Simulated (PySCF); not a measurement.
# C₃H₁₀O₃Si: a look at the electrons, part 3 of 3

Aim: take C₃H₁₀O₃Si and analyse its density (charges, bond critical points, surface potential), see where an electron leaves and enters and measure its response to a uniform field.

PySCF 2.14.0; Gaussian basis, gas phase. The steps go on from the part before.

**6. Response to an electric field (PBE/def2-tzvp)**

input.py reads:

```python
import numpy as np
from pyscf import gto, scf, dft
from pyscf.scf import atom_ks, atom_hf
from scipy.linalg import block_diag

def solve(mol, dm0=None, hcore=None):
    mf = (dft.UKS if mol.spin else dft.RKS)(mol, xc='pbe')
    mf.grids.level = 3
    mf = mf.density_fit(auxbasis='def2-universal-jkfit')
    mf.conv_tol, mf.max_cycle = 1e-8, 80
    if hcore is not None:
        mf.get_hcore = lambda *args: hcore
    mf.kernel(dm0)
    if not mf.converged:
        mf = mf.newton().run(mf.mo_coeff, mf.mo_occ, max_cycle=30)
    assert mf.converged, 'SCF not converged'
    return mf

mol = gto.M(atom='''
C      1.24387     2.26422    -0.22996
O      0.16112     1.38100    -0.30111
Si    -0.05407     0.00539     0.54759
O     -1.38173    -0.67153    -0.07791
C     -2.63597    -0.08369    -0.27699
O      1.15952    -1.05925     0.47033
C      1.52377    -1.95341    -0.54609
H      2.18912     1.72337    -0.14980
H      1.14157     2.91800     0.63929
H      1.24537     2.86880    -1.13818
H     -0.09398     0.24291     1.98114
H     -3.15980     0.01701     0.67642
H     -3.20919    -0.73660    -0.93645
H     -2.53747     0.90250    -0.73228
H      2.26989    -2.63508    -0.13496
H      0.65743    -2.52228    -0.88623
H      1.95276    -1.41854    -1.39733
''', basis='def2-tzvp', charge=0, spin=0, verbose=4)
field = np.array([0.004, 0.0, 0.0])  # atomic units
mol.set_common_orig(mol.atom_charges() @ mol.atom_coords() / mol.atom_charges().sum())
mf = solve(mol)
out = dict(dm0=mf.make_rdm1(), d0=mf.dip_moment(unit='AU'), e0=mf.e_tot)
for name, sign in (('p', 1), ('m', -1)):
    h = mf.get_hcore() + sign * np.einsum('x,xij->ij', field, mol.intor('int1e_r'))
    mi = solve(mol, mf.make_rdm1(), h)
    out.update({'dm' + name: mi.make_rdm1(), 'd' + name: mi.dip_moment(unit='AU'), 'e' + name: mi.e_tot})
# spherically averaged free atoms, for the promolecule
atm = atom_ks.get_atm_nrks(mol, xc='pbe')
pro = block_diag(*[(atm[a[0]][2] * atm[a[0]][3]) @ atm[a[0]][2].T for a in mol._atom])
np.savez('result.npz', pro=pro, **out)
```

On the command line:

```bash
$ OMP_NUM_THREADS=1 python input.py
```

What it wrote:

```text
[ENV] PYSCF_TMPDIR <dir>
[ENV] PYSCF_MAX_MEMORY 2200
[INPUT] verbose = 4
[INPUT] num. atoms = 17
[INPUT] num. electrons = 66
[INPUT] charge = 0
[INPUT] spin (= nelec alpha-beta = 2S) = 0
[INPUT] symmetry False subgroup None
[INPUT] Mole.unit = angstrom
[INPUT] Symbol           X                Y                Z      unit          X                Y                Z       unit  Magmom
[INPUT]  1 C      1.243870000000   2.264220000000  -0.229960000000 AA    2.350573634563   4.278755685763  -0.434561419605 Bohr   0.0
[INPUT]  2 O      0.161120000000   1.381000000000  -0.301110000000 AA    0.304472673190   2.609711778024  -0.569015433368 Bohr   0.0
[INPUT]  3 Si    -0.054070000000   0.005390000000   0.547590000000 AA   -0.102177491555   0.010185623811   1.034795128551 Bohr   0.0
[INPUT]  4 O     -1.381730000000  -0.671530000000  -0.077910000000 AA   -2.611091278095  -1.269007784429  -0.147228562365 Bohr   0.0
[INPUT]  5 C     -2.635970000000  -0.083690000000  -0.276990000000 AA   -4.981261372570  -0.158151179365  -0.523435239243 Bohr   0.0
[INPUT]  6 O      1.159520000000  -1.059250000000   0.470330000000 AA    2.191175235956  -2.001692397446   0.888794888167 Bohr   0.0
[INPUT]  7 C      1.523770000000  -1.953410000000  -0.546090000000 AA    2.879507976829  -3.691409908987  -1.031960539364 Bohr   0.0
[INPUT]  8 H      2.189120000000   1.723370000000  -0.149800000000 AA    4.136837253808   3.256697311292  -0.283080973460 Bohr   0.0
[INPUT]  9 H      1.141570000000   2.918000000000   0.639290000000 AA    2.157254652020   5.514220831481   1.208083014173 Bohr   0.0
[INPUT] 10 H      1.245370000000   2.868800000000  -1.138180000000 AA    2.353408223750   5.421246306152  -2.150848480457 Bohr   0.0
[INPUT] 11 H     -0.093980000000   0.242910000000   1.981140000000 AA   -0.177596461187   0.459033372918   3.743812014421 Bohr   0.0
[INPUT] 12 H     -3.159800000000   0.017010000000   0.676420000000 AA   -5.971156608401   0.032144241379   1.278248545178 Bohr   0.0
[INPUT] 13 H     -3.209190000000  -0.736600000000  -0.936450000000 AA   -6.064490181693  -1.391972263355  -1.769634029349 Bohr   0.0
[INPUT] 14 H     -2.537470000000   0.902500000000  -0.732280000000 AA   -4.795123349300   1.705477827420  -1.383808646497 Bohr   0.0
[INPUT] 15 H      2.269890000000  -2.635080000000  -0.134960000000 AA    4.289470432889  -4.979579516319  -0.255037437771 Bohr   0.0
[INPUT] 16 H      0.657430000000  -2.522280000000  -0.886230000000 AA    1.242362646073  -4.766418409468  -1.674731983373 Bohr   0.0
[INPUT] 17 H      1.952760000000  -1.418540000000  -1.397330000000 AA    3.690181587006  -2.680652096741  -2.640571005638 Bohr   0.0

nuclear repulsion = 424.655158783284
number of shells = 119
number of NR pGTOs = 419
number of NR cGTOs = 283
basis = def2-tzvp
ecp = {}

******** <class 'pyscf.df.df_jk.DFRKS'> ********
method = DFRKS
initial guess = minao
damping factor = 0
level_shift factor = 0
DIIS = <class 'pyscf.scf.diis.CDIIS'>
diis_start_cycle = 1
diis_space = 8
diis_damp = 0
SCF conv_tol = 1e-08
SCF conv_tol_grad = None
SCF max_cycles = 80
direct_scf = False
XC library pyscf.dft.libxc version 7.0.0
    S. Lehtola, C. Steigemann, M. J.T. Oliveira, and M. A.L. Marques.,  SoftwareX 7, 1–5 (2018)
XC functionals = pbe
    J. P. Perdew, K. Burke, and M. Ernzerhof.,  Phys. Rev. Lett. 77, 3865 (1996)
    J. P. Perdew, K. Burke, and M. Ernzerhof.,  Phys. Rev. Lett. 78, 1396 (1997)
    J. P. Perdew, K. Burke, and M. Ernzerhof.,  Phys. Rev. Lett. 77, 3865 (1996)
    J. P. Perdew, K. Burke, and M. Ernzerhof.,  Phys. Rev. Lett. 78, 1396 (1997)
radial grids:
    Treutler-Ahlrichs [JCP 102, 346 (1995); DOI:10.1063/1.469408] (M4) radial grids

becke partition: Becke, JCP 88, 2547 (1988); DOI:10.1063/1.454033
pruning grids: <function nwchem_prune at 0x75133b987600>
grids dens level: 3
symmetrized grids: False
atomic radii adjust function: <function treutler_atomic_radii_adjust at 0x75133b987ba0>
small_rho_cutoff = 0
Set gradient conv threshold to 0.0001
Initial guess from minao.
tot grids = 201864
init E= -635.766433385026
  HOMO = -0.357850563263209  LUMO = -0.0388685772871094  gap/eV = 8.67994
cycle= 1 E= -634.909557738795  delta_E= 0.857  |g|= 1.27  |ddm|= 3.01
  HOMO = -0.0581620884821335  LUMO = 0.0444874759927866  gap/eV = 2.79324
cycle= 2 E= -633.843657210784  delta_E= 1.07  |g|= 2.65  |ddm|= 3.78
  HOMO = -0.249195623526257  LUMO = 0.0158181613145202  gap/eV = 7.21139
cycle= 3 E= -635.187919701012  delta_E= -1.34  |g|= 0.188  |ddm|= 3.23
  HOMO = -0.244897940923998  LUMO = 0.0146109470140155  gap/eV = 7.06160
cycle= 4 E= -635.193755937768  delta_E= -0.00584  |g|= 0.0966  |ddm|= 0.17
  HOMO = -0.240844229909902  LUMO = 0.0171291415871051  gap/eV = 7.01981
cycle= 5 E= -635.195679544132  delta_E= -0.00192  |g|= 0.0309  |ddm|= 0.067
  HOMO = -0.242200962870186  LUMO = 0.0167670433007956  gap/eV = 7.04688
cycle= 6 E= -635.195856706092  delta_E= -0.000177  |g|= 0.0108  |ddm|= 0.0217
  HOMO = -0.24195010303329  LUMO = 0.0166855125241102  gap/eV = 7.03783
cycle= 7 E= -635.195876470646  delta_E= -1.98e-05  |g|= 0.00247  |ddm|= 0.00746
  HOMO = -0.24215116683582  LUMO = 0.0166947760615283  gap/eV = 7.04356
cycle= 8 E= -635.195877601504  delta_E= -1.13e-06  |g|= 0.000549  |ddm|= 0.00218
  HOMO = -0.242134732800523  LUMO = 0.0166936939044013  gap/eV = 7.04308
cycle= 9 E= -635.195877666229  delta_E= -6.47e-08  |g|= 0.000164  |ddm|= 0.000592
  HOMO = -0.24213407566554  LUMO = 0.0166904089476385  gap/eV = 7.04297
cycle= 10 E= -635.195877669534  delta_E= -3.31e-09  |g|= 0.000101  |ddm|= 0.000159
  HOMO = -0.242140502270099  LUMO = 0.0166882653023125  gap/eV = 7.04309
cycle= 11 E= -635.195877671194  delta_E= -1.66e-09  |g|= 2.7e-05  |ddm|= 7.87e-05
  HOMO = -0.242136059293828  LUMO = 0.0166906186505558  gap/eV = 7.04303
Extra cycle  E= -635.195877670933  delta_E= 2.61e-10  |g|= 4.68e-05  |ddm|= 5.79e-05
converged SCF energy = -635.195877670933
Dipole moment(X, Y, Z, A.U.):  0.03523,  0.24926, -0.32402

******** <class 'pyscf.df.df_jk.DFRKS'> ********
method = DFRKS
initial guess = minao
damping factor = 0
level_shift factor = 0
DIIS = <class 'pyscf.scf.diis.CDIIS'>
diis_start_cycle = 1
diis_space = 8
diis_damp = 0
SCF conv_tol = 1e-08
SCF conv_tol_grad = None
SCF max_cycles = 80
direct_scf = False
XC library pyscf.dft.libxc version 7.0.0
    S. Lehtola, C. Steigemann, M. J.T. Oliveira, and M. A.L. Marques.,  SoftwareX 7, 1–5 (2018)
XC functionals = pbe
    J. P. Perdew, K. Burke, and M. Ernzerhof.,  Phys. Rev. Lett. 77, 3865 (1996)
    J. P. Perdew, K. Burke, and M. Ernzerhof.,  Phys. Rev. Lett. 78, 1396 (1997)
    J. P. Perdew, K. Burke, and M. Ernzerhof.,  Phys. Rev. Lett. 77, 3865 (1996)
    J. P. Perdew, K. Burke, and M. Ernzerhof.,  Phys. Rev. Lett. 78, 1396 (1997)
radial grids:
    Treutler-Ahlrichs [JCP 102, 346 (1995); DOI:10.1063/1.469408] (M4) radial grids

becke partition: Becke, JCP 88, 2547 (1988); DOI:10.1063/1.454033
pruning grids: <function nwchem_prune at 0x75133b987600>
grids dens level: 3
symmetrized grids: False
atomic radii adjust function: <function treutler_atomic_radii_adjust at 0x75133b987ba0>
small_rho_cutoff = 0
Overwritten attributes  get_hcore  of <class 'pyscf.df.df_jk.DFRKS'>
Set gradient conv threshold to 0.0001
tot grids = 201864
init E= -635.196018605134
  HOMO = -0.234781327077917  LUMO = 0.00607352572154312  gap/eV = 6.55399
cycle= 1 E= -635.196465211971  delta_E= -0.000447  |g|= 0.0235  |ddm|= 0.153
  HOMO = -0.238768930329098  LUMO = 0.0101451659715079  gap/eV = 6.77330
cycle= 2 E= -635.196342020751  delta_E= 0.000123  |g|= 0.0377  |ddm|= 0.0577
  HOMO = -0.236939458768449  LUMO = 0.00907581845990603  gap/eV = 6.69442
cycle= 3 E= -635.196620591679  delta_E= -0.000279  |g|= 0.0103  |ddm|= 0.0293
  HOMO = -0.236978809366101  LUMO = 0.00872334181978771  gap/eV = 6.68590
cycle= 4 E= -635.19664057379  delta_E= -2e-05  |g|= 0.0014  |ddm|= 0.00798
  HOMO = -0.236975721514897  LUMO = 0.00869766930357967  gap/eV = 6.68511
cycle= 5 E= -635.196640965257  delta_E= -3.91e-07  |g|= 0.000423  |ddm|= 0.00109
  HOMO = -0.236947545196417  LUMO = 0.00867780094542878  gap/eV = 6.68381
cycle= 6 E= -635.19664100824  delta_E= -4.3e-08  |g|= 8.83e-05  |ddm|= 0.00034
  HOMO = -0.23695418013869  LUMO = 0.00867737231275119  gap/eV = 6.68397
cycle= 7 E= -635.196641009223  delta_E= -9.83e-10  |g|= 5.12e-05  |ddm|= 7.72e-05
  HOMO = -0.236946856111573  LUMO = 0.00867829344838599  gap/eV = 6.68380
Extra cycle  E= -635.196641007518  delta_E= 1.71e-09  |g|= 0.000112  |ddm|= 9.15e-05
converged SCF energy = -635.196641007518
Dipole moment(X, Y, Z, A.U.):  0.34655,  0.24987, -0.32696

******** <class 'pyscf.df.df_jk.DFRKS'> ********
method = DFRKS
initial guess = minao
...
damping factor = 0
level_shift factor = 0
diis_start_cycle = 1
diis_space = 12
SCF conv_tol = 1e-09
SCF conv_tol_grad = None
SCF max_cycles = 50
direct_scf = True
direct_scf_tol = 1e-13
XC library pyscf.dft.libxc version 7.0.0
    S. Lehtola, C. Steigemann, M. J.T. Oliveira, and M. A.L. Marques.,  SoftwareX 7, 1–5 (2018)
XC functionals = pbe
    J. P. Perdew, K. Burke, and M. Ernzerhof.,  Phys. Rev. Lett. 77, 3865 (1996)
    J. P. Perdew, K. Burke, and M. Ernzerhof.,  Phys. Rev. Lett. 78, 1396 (1997)
    J. P. Perdew, K. Burke, and M. Ernzerhof.,  Phys. Rev. Lett. 77, 3865 (1996)
    J. P. Perdew, K. Burke, and M. Ernzerhof.,  Phys. Rev. Lett. 78, 1396 (1997)
radial grids:
    Treutler-Ahlrichs [JCP 102, 346 (1995); DOI:10.1063/1.469408] (M4) radial grids

becke partition: Becke, JCP 88, 2547 (1988); DOI:10.1063/1.454033
pruning grids: <function nwchem_prune at 0x75133b987600>
grids dens level: 3
symmetrized grids: False
atomic radii adjust function: <function treutler_atomic_radii_adjust at 0x75133b987ba0>
User specified grid scheme (100, 434)
small_rho_cutoff = 0
Set gradient conv threshold to 3.16228e-05
tot grids = 24752
init E= 386.962909969857
cycle= 1 E= 386.936738466293  delta_E= -0.0262  |g|=    0  |ddm|= 0.673
cycle= 2 E= 386.92842753287  delta_E= -0.00831  |g|=    0  |ddm|= 0.448
cycle= 3 E= 386.910223745398  delta_E= -0.0182  |g|=    0  |ddm|= 0.228
cycle= 4 E= 386.910135613181  delta_E= -8.81e-05  |g|=    0  |ddm|= 0.0427
cycle= 5 E= 386.909980147436  delta_E= -0.000155  |g|=    0  |ddm|= 0.0212
cycle= 6 E= 386.909979242535  delta_E= -9.05e-07  |g|=    0  |ddm|= 0.00426
cycle= 7 E= 386.909977676957  delta_E= -1.57e-06  |g|=    0  |ddm|= 0.00213
cycle= 8 E= 386.90997766773  delta_E= -9.23e-09  |g|=    0  |ddm|= 0.00043
cycle= 9 E= 386.909977651801  delta_E= -1.59e-08  |g|=    0  |ddm|= 0.000215
cycle= 10 E= 386.909977651707  delta_E= -9.4e-11  |g|=    0  |ddm|= 4.34e-05
Extra cycle  E= 386.909977651647  delta_E= -6e-11  |g|=    0  |ddm|= 3.46e-05
Atomic HF for atom  C  converged. SCF energy = 386.909977651647

******** <class 'pyscf.scf.atom_ks.AtomSphAverageRKS'> ********
method = AtomSphAverageRKS
initial guess = vsap
damping factor = 0
level_shift factor = 0
diis_start_cycle = 1
diis_space = 12
SCF conv_tol = 1e-09
SCF conv_tol_grad = None
SCF max_cycles = 50
direct_scf = True
direct_scf_tol = 1e-13
XC library pyscf.dft.libxc version 7.0.0
    S. Lehtola, C. Steigemann, M. J.T. Oliveira, and M. A.L. Marques.,  SoftwareX 7, 1–5 (2018)
XC functionals = pbe
    J. P. Perdew, K. Burke, and M. Ernzerhof.,  Phys. Rev. Lett. 77, 3865 (1996)
    J. P. Perdew, K. Burke, and M. Ernzerhof.,  Phys. Rev. Lett. 78, 1396 (1997)
    J. P. Perdew, K. Burke, and M. Ernzerhof.,  Phys. Rev. Lett. 77, 3865 (1996)
    J. P. Perdew, K. Burke, and M. Ernzerhof.,  Phys. Rev. Lett. 78, 1396 (1997)
radial grids:
    Treutler-Ahlrichs [JCP 102, 346 (1995); DOI:10.1063/1.469408] (M4) radial grids

becke partition: Becke, JCP 88, 2547 (1988); DOI:10.1063/1.454033
pruning grids: <function nwchem_prune at 0x75133b987600>
grids dens level: 3
symmetrized grids: False
atomic radii adjust function: <function treutler_atomic_radii_adjust at 0x75133b987ba0>
User specified grid scheme (100, 434)
small_rho_cutoff = 0
Set gradient conv threshold to 3.16228e-05
tot grids = 24752
init E= 349.718535590346
cycle= 1 E= 349.716687732776  delta_E= -0.00185  |g|=    0  |ddm|= 0.11
cycle= 2 E= 349.717173803825  delta_E= 0.000486  |g|=    0  |ddm|= 0.096
cycle= 3 E= 349.715132794621  delta_E= -0.00204  |g|=    0  |ddm|= 0.0483
cycle= 4 E= 349.715134885208  delta_E= 2.09e-06  |g|=    0  |ddm|= 0.00651
cycle= 5 E= 349.715125426439  delta_E= -9.46e-06  |g|=    0  |ddm|= 0.00328
cycle= 6 E= 349.715125435662  delta_E= 9.22e-09  |g|=    0  |ddm|= 0.000431
cycle= 7 E= 349.715125394387  delta_E= -4.13e-08  |g|=    0  |ddm|= 0.000246
cycle= 8 E= 349.715125394474  delta_E= 8.75e-11  |g|=    0  |ddm|= 3.44e-05
Extra cycle  E= 349.715125394553  delta_E= 7.9e-11  |g|=    0  |ddm|= 4.01e-05
Atomic HF for atom  O  converged. SCF energy = 349.715125394553

******** <class 'pyscf.scf.atom_ks.AtomSphAverageRKS'> ********
method = AtomSphAverageRKS
initial guess = vsap
damping factor = 0
level_shift factor = 0
diis_start_cycle = 1
diis_space = 12
SCF conv_tol = 1e-09
SCF conv_tol_grad = None
SCF max_cycles = 50
direct_scf = True
direct_scf_tol = 1e-13
XC library pyscf.dft.libxc version 7.0.0
    S. Lehtola, C. Steigemann, M. J.T. Oliveira, and M. A.L. Marques.,  SoftwareX 7, 1–5 (2018)
XC functionals = pbe
    J. P. Perdew, K. Burke, and M. Ernzerhof.,  Phys. Rev. Lett. 77, 3865 (1996)
    J. P. Perdew, K. Burke, and M. Ernzerhof.,  Phys. Rev. Lett. 78, 1396 (1997)
    J. P. Perdew, K. Burke, and M. Ernzerhof.,  Phys. Rev. Lett. 77, 3865 (1996)
    J. P. Perdew, K. Burke, and M. Ernzerhof.,  Phys. Rev. Lett. 78, 1396 (1997)
radial grids:
    Treutler-Ahlrichs [JCP 102, 346 (1995); DOI:10.1063/1.469408] (M4) radial grids

becke partition: Becke, JCP 88, 2547 (1988); DOI:10.1063/1.454033
pruning grids: <function nwchem_prune at 0x75133b987600>
grids dens level: 3
symmetrized grids: False
atomic radii adjust function: <function treutler_atomic_radii_adjust at 0x75133b987ba0>
User specified grid scheme (100, 434)
small_rho_cutoff = 0
Set gradient conv threshold to 3.16228e-05
tot grids = 24008
init E= 135.470214986605
cycle= 1 E= 135.464935023919  delta_E= -0.00528  |g|=    0  |ddm|= 0.247
cycle= 2 E= 135.46425206332  delta_E= -0.000683  |g|=    0  |ddm|= 0.164
cycle= 3 E= 135.463768678229  delta_E= -0.000483  |g|=    0  |ddm|= 0.0803
cycle= 4 E= 135.463748270629  delta_E= -2.04e-05  |g|=    0  |ddm|= 0.0276
cycle= 5 E= 135.463733858845  delta_E= -1.44e-05  |g|=    0  |ddm|= 0.0138
cycle= 6 E= 135.46373325629  delta_E= -6.03e-07  |g|=    0  |ddm|= 0.00473
cycle= 7 E= 135.463732831351  delta_E= -4.25e-07  |g|=    0  |ddm|= 0.00236
cycle= 8 E= 135.463732813563  delta_E= -1.78e-08  |g|=    0  |ddm|= 0.000811
cycle= 9 E= 135.463732801021  delta_E= -1.25e-08  |g|=    0  |ddm|= 0.000406
cycle= 10 E= 135.463732800496  delta_E= -5.25e-10  |g|=    0  |ddm|= 0.000139
Extra cycle  E= 135.463732800269  delta_E= -2.27e-10  |g|=    0  |ddm|= 9.15e-05
Atomic HF for atom  Si  converged. SCF energy = 135.463732800269

******** <class 'pyscf.scf.atom_ks.AtomSphAverageRKS'> ********
method = AtomSphAverageRKS
initial guess = vsap
damping factor = 0
level_shift factor = 0
diis_start_cycle = 1
diis_space = 12
SCF conv_tol = 1e-09
SCF conv_tol_grad = None
SCF max_cycles = 50
direct_scf = True
direct_scf_tol = 1e-13
XC library pyscf.dft.libxc version 7.0.0
    S. Lehtola, C. Steigemann, M. J.T. Oliveira, and M. A.L. Marques.,  SoftwareX 7, 1–5 (2018)
XC functionals = pbe
    J. P. Perdew, K. Burke, and M. Ernzerhof.,  Phys. Rev. Lett. 77, 3865 (1996)
    J. P. Perdew, K. Burke, and M. Ernzerhof.,  Phys. Rev. Lett. 78, 1396 (1997)
    J. P. Perdew, K. Burke, and M. Ernzerhof.,  Phys. Rev. Lett. 77, 3865 (1996)
    J. P. Perdew, K. Burke, and M. Ernzerhof.,  Phys. Rev. Lett. 78, 1396 (1997)
radial grids:
    Treutler-Ahlrichs [JCP 102, 346 (1995); DOI:10.1063/1.469408] (M4) radial grids

becke partition: Becke, JCP 88, 2547 (1988); DOI:10.1063/1.454033
pruning grids: <function nwchem_prune at 0x75133b987600>
grids dens level: 3
symmetrized grids: False
atomic radii adjust function: <function treutler_atomic_radii_adjust at 0x75133b987ba0>
User specified grid scheme (100, 434)
small_rho_cutoff = 0
Set gradient conv threshold to 3.16228e-05
tot grids = 26240
init E= 424.21119238341
cycle= 1 E= 424.197191227345  delta_E= -0.014  |g|=    0  |ddm|= 0.335
cycle= 2 E= 424.196814845863  delta_E= -0.000376  |g|=    0  |ddm|= 0.0516
cycle= 3 E= 424.196800897432  delta_E= -1.39e-05  |g|=    0  |ddm|= 0.0102
cycle= 4 E= 424.196800399688  delta_E= -4.98e-07  |g|=    0  |ddm|= 0.00191
cycle= 5 E= 424.19680038179  delta_E= -1.79e-08  |g|=    0  |ddm|= 0.000363
cycle= 6 E= 424.196800381147  delta_E= -6.43e-10  |g|=    0  |ddm|= 6.87e-05
Extra cycle  E= 424.196800381124  delta_E= -2.31e-11  |g|=    0  |ddm|= 1.3e-05
Atomic HF for atom  H  converged. SCF energy = 424.196800381124
```

Wall time 100 s (1 thread of Intel Xeon 6975P-C (Granite Rapids), shared host); peak memory 0.94 GiB.

**7. Analysis of result.npz**

Change of the density in a field of 0.21 V/Å.

The induced dipole is 0.79 D (along the field); α along this axis, from the fields in both directions, is 78 bohr³ (11.5 Å³).

Electrons gather most on H12 and H13 alike (Hirshfeld charge changes by −0.006 e) and leave H8 and H15 alike most (+0.007 e); 0.076 electrons are displaced in all.

**8. Results**

What follows sums up all 3 parts.

| quantity | value |
| --- | --- |
| dipole moment (PBE/def2-tzvp) | 1.04 D |
| HOMO, LUMO (PBE/def2-tzvp) | -6.59, 0.45 eV |
| vertical ionisation energy (PBE/def2-tzvp) | 9.34 eV |
| polarisability along the field (PBE/def2-tzvp) | 77.8 bohr³ |

In words: At PBE/def2-tzvp: The highest Hirshfeld charge is on Si3 (+0.44 e), the lowest on O2 (−0.21 e). The ionisation energy from two SCF runs, 9.34 eV, lies 2.7 eV above −ε(HOMO) = 6.59 eV of the same level, PBE/def2-tzvp, since self-interaction lifts this functional's HOMO. The geometry was not optimised at these levels.
